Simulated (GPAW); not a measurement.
The system is Sn3Se.

```xyz
4
Lattice="4.7419 0.0000 0.0000 0.0000 4.7419 0.0000 0.0000 0.0000 4.7419" Properties=species:S:1:pos:R:3 pbc="T T T"
Sn    2.3709    2.3709    0.0000
Sn    2.3709    0.0000    2.3709
Sn    0.0000    2.3709    2.3709
Se    0.0000    0.0000    0.0000
```

The cell comes from a database or a generator and needn't be the stable form of this composition.

- Program: GPAW 26.7.0
- Task: relaxation of cell and atoms
- Functional: PBEsol
- Dispersion: D3
- Potentials or basis: PAW data sets generated in the run's folder for this functional
- Cutoff: 600 eV
- Basis: pw
- k mesh: 6 × 6 × 6
- Occupations: fermi-dirac, width 0.05 eV
- Spin: no spin polarisation

At the start: pressure -3.7 GPa; volume 26.66 Å³/atom.

Question: Where does the relaxation end?

Answer: Over 4 steps the energy falls by 23.9 meV/atom and the volume is 24.67 Å³/atom (-7.4 %); space group Pm-3m (No. 221, to 0.05 Å).

Step by step:
| step | energy change (eV) | largest force (eV/Å) | pressure (GPa) | volume (Å³) |
| --- | --- | --- | --- | --- |
| 1 | 0.0000 | 0.0000 | -3.68 | 106.62 |
| 2 | -0.0154 | 0.0000 | -3.41 | 105.93 |
| 3 | -0.0950 | 0.0000 | 0.31 | 98.09 |
| 4 | -0.0956 | 0.0000 | -0.02 | 98.69 |

Final structure:
```xyz
4
Lattice="4.6212 0.0000 0.0000 0.0000 4.6212 0.0000 0.0000 0.0000 4.6212" Properties=species:S:1:pos:R:3 pbc="T T T"
Sn    2.3106    2.3106    0.0000
Sn    2.3106    0.0000    2.3106
Sn    0.0000    2.3106    2.3106
Se    0.0000    0.0000    0.0000
```

Caveat: the real-space grid changes only in steps as the cell moves; pairwise dispersion overbinds metals, which lowers pressure and volume.

Cost: the PBEsol+D3 cell relaxation behind this (4 atoms in its input) took 3.1 min (wall time) on one thread of Arm Neoverse V1. The host was shared with other jobs, which can slow a run.
